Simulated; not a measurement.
# LiNbO3: interstitial F

What does interstitial F do to the electrons of LiNbO3? The defect is relaxed in a supercell and its densities are compared with the perfect crystal's.

Method: DFT PBE, scalar-relativistic, plane waves, PAW.

**1. The system as given**

It takes space group R3c (No. 161, trigonal). Conventional cell: a = 5.152 Å, b = 5.152 Å, c = 13.869 Å, α = 90.00°, β = 90.00°, γ = 120.00°. Around Li (site symmetry 3) lie 6 O at 2.07 to 2.24 Å. Around Nb (site symmetry 3) lie 6 O at 1.88 to 2.13 Å. O (site symmetry 1) has 2 Nb at 1.88 to 2.13 Å and 2 Li at 2.07 to 2.24 Å as nearest neighbours.

Coordinates:

```
CELL_PARAMETERS angstrom
-5.15160 -2.97428 4.62300
5.15160 -2.97428 4.62300
0.00000 5.94855 4.62300
ATOMIC_POSITIONS crystal
Li 0.28150 0.28150 0.28150
Li 0.78150 0.78150 0.28150
Li 0.78150 0.28150 0.78150
Li 0.28150 0.78150 0.78150
Li 0.78150 0.28150 0.28150
Li 0.28150 0.78150 0.28150
Li 0.28150 0.28150 0.78150
Li 0.78150 0.78150 0.78150
Nb 0.00006 0.00006 0.00006
Nb 0.50006 0.50006 0.00006
Nb 0.50006 0.00006 0.50006
Nb 0.00006 0.50006 0.50006
Nb 0.50006 0.00006 0.00006
Nb 0.00006 0.50006 0.00006
Nb 0.00006 0.00006 0.50006
Nb 0.50006 0.50006 0.50006
O 0.53897 0.41595 0.23533
O 0.03898 0.91595 0.23533
O 0.03898 0.41595 0.73533
O 0.53897 0.91595 0.73533
O 0.73533 0.03898 0.41595
O 0.23533 0.53897 0.41595
O 0.23533 0.03898 0.91595
O 0.73533 0.53897 0.91595
O 0.91595 0.23533 0.03898
O 0.41595 0.73533 0.03898
O 0.41595 0.23533 0.53897
O 0.91595 0.73533 0.53897
O 0.23533 0.41595 0.03898
O 0.73533 0.91595 0.03898
O 0.73533 0.41595 0.53897
O 0.23533 0.91595 0.53897
O 0.41595 0.03898 0.23533
O 0.91595 0.53897 0.23533
O 0.91595 0.03898 0.73533
O 0.41595 0.53897 0.73533
O 0.03898 0.23533 0.41595
O 0.53897 0.73533 0.41595
O 0.53897 0.23533 0.91595
O 0.03898 0.73533 0.91595
```

The runs take a perfect supercell of 40 atoms; the defect goes to fractional position (0.833, 0.667, 0.083).

**2. The perfect supercell**

File input.yaml:

```yaml
crystal:
  lattice:
    - [-5.1516, -2.974278, 4.623]
    - [5.1516, -2.974278, 4.623]
    - [0.0, 5.948555, 4.623]
  atoms:
    - { symbol: Li, position: [0.2815, 0.2815, 0.2815] }
    - { symbol: Li, position: [0.7815, 0.7815, 0.2815] }
    - { symbol: Li, position: [0.7815, 0.2815, 0.7815] }
    - { symbol: Li, position: [0.2815, 0.7815, 0.7815] }
    - { symbol: Li, position: [0.7815, 0.2815, 0.2815] }
    - { symbol: Li, position: [0.2815, 0.7815, 0.2815] }
    - { symbol: Li, position: [0.2815, 0.2815, 0.7815] }
    - { symbol: Li, position: [0.7815, 0.7815, 0.7815] }
    - { symbol: Nb, position: [5.5e-05, 5.5e-05, 5.5e-05] }
    - { symbol: Nb, position: [0.500055, 0.500055, 5.5e-05] }
    - { symbol: Nb, position: [0.500055, 5.5e-05, 0.500055] }
    - { symbol: Nb, position: [5.5e-05, 0.500055, 0.500055] }
    - { symbol: Nb, position: [0.500055, 5.5e-05, 5.5e-05] }
    - { symbol: Nb, position: [5.5e-05, 0.500055, 5.5e-05] }
    - { symbol: Nb, position: [5.5e-05, 5.5e-05, 0.500055] }
    - { symbol: Nb, position: [0.500055, 0.500055, 0.500055] }
    - { symbol: O, position: [0.538975, 0.41595, 0.235335] }
    - { symbol: O, position: [0.038975, 0.91595, 0.235335] }
    - { symbol: O, position: [0.038975, 0.41595, 0.735335] }
    - { symbol: O, position: [0.538975, 0.91595, 0.735335] }
    - { symbol: O, position: [0.735335, 0.038975, 0.41595] }
    - { symbol: O, position: [0.235335, 0.538975, 0.41595] }
    - { symbol: O, position: [0.235335, 0.038975, 0.91595] }
    - { symbol: O, position: [0.735335, 0.538975, 0.91595] }
    - { symbol: O, position: [0.91595, 0.235335, 0.038975] }
    - { symbol: O, position: [0.41595, 0.735335, 0.038975] }
    - { symbol: O, position: [0.41595, 0.235335, 0.538975] }
    - { symbol: O, position: [0.91595, 0.735335, 0.538975] }
    - { symbol: O, position: [0.235335, 0.41595, 0.038975] }
    - { symbol: O, position: [0.735335, 0.91595, 0.038975] }
    - { symbol: O, position: [0.735335, 0.41595, 0.538975] }
    - { symbol: O, position: [0.235335, 0.91595, 0.538975] }
    - { symbol: O, position: [0.41595, 0.038975, 0.235335] }
    - { symbol: O, position: [0.91595, 0.538975, 0.235335] }
    - { symbol: O, position: [0.91595, 0.038975, 0.735335] }
    - { symbol: O, position: [0.41595, 0.538975, 0.735335] }
    - { symbol: O, position: [0.038975, 0.235335, 0.41595] }
    - { symbol: O, position: [0.538975, 0.735335, 0.41595] }
    - { symbol: O, position: [0.538975, 0.235335, 0.91595] }
    - { symbol: O, position: [0.038975, 0.735335, 0.91595] }
basis:
  ecutwfc: 420
  fft_grid_basis: typed
kpoints:
  mp_grid: { grid: [3, 3, 3] }
hamiltonian:
  xc: pbe
  pseudopotentials: { kind: paw }
scf:
  occupations: { method: gaussian, width: 0.05 }
output:
  forces: true
  stress: false
  eigenvalues: true
  bader: false
  write_density: true
  volumetric_format: npy
```

Command:

```console
$ dft run input.yaml --threads 4 --pin off --max-ram 10240MiB --backend cpu --events-out ev --progress --plain --runs-dir out
```

What it wrote, cut to the lines that bear on the results:

```text
Warning: RAYON_NUM_THREADS=4 ignored (pool sized by the plan → 4); use --threads N
[...]
Pseudopotentials: kind: paw
Pseudopotential: Li, paw, valence charge 3, recommended cutoff 420 eV (normal), Li.paw
Pseudopotential: Nb, paw, valence charge 13, recommended cutoff 420 eV (normal), Nb.paw
Pseudopotential: O, paw, valence charge 6, recommended cutoff 420 eV (normal), O.paw
Functional definition: PBE
[...]
Crystal: 40 atoms, lattice volume = 425.010 Å³
Basis set: ecut = 420 eV, 8319 PW (Γ), exchange–correlation on 108×108×108 points (8 copies of the dense FFT grid, shifted against one another)
Bands: 176, of which v1, the nominal top of the filled ones, is band 136 counted from 1 (135 counted from 0)
[...]
SCF iter   7: F=-51717.773979 eV  HF=-51717.773979 eV  |F-HF|=2.05e-8  |Δ(HF+E_count)|=   3.96e-7  Δρ=1.62e-6  dr2=9.88e-9  ethr=3.68e-11  ⟨swp⟩=7.0  Hψ=3455  notcnv=0
[...]
SCF converged after 7 iterations
Free energy (F): -51717.773979 eV
[...]
E sigma→0 (E₀):  -51717.773979 eV
Fermi energy:    9.060333 eV
[...]
--- Forces (eV/Å), atoms counted from 1 ---
  atom   1  Li     0.00000000    -0.00000000     0.00477206
  atom   2  Li     0.00000000    -0.00000000     0.00477206
  atom   3  Li     0.00000000    -0.00000000     0.00477206
  atom   4  Li    -0.00000000    -0.00000000     0.00477206
  atom   5  Li     0.00000000    -0.00000000     0.00477206
  atom   6  Li    -0.00000000    -0.00000000     0.00477206
  atom   7  Li     0.00000000    -0.00000000     0.00477206
  atom   8  Li     0.00000000    -0.00000000     0.00477206
[...]
--- Band table (eV; the first three rows and the last of 6) ---
[...]
```

Wall time 20 s (4 threads of Arm Neoverse N1, shared host); peak memory 1.7 GiB.

[end of part 1 of 3]
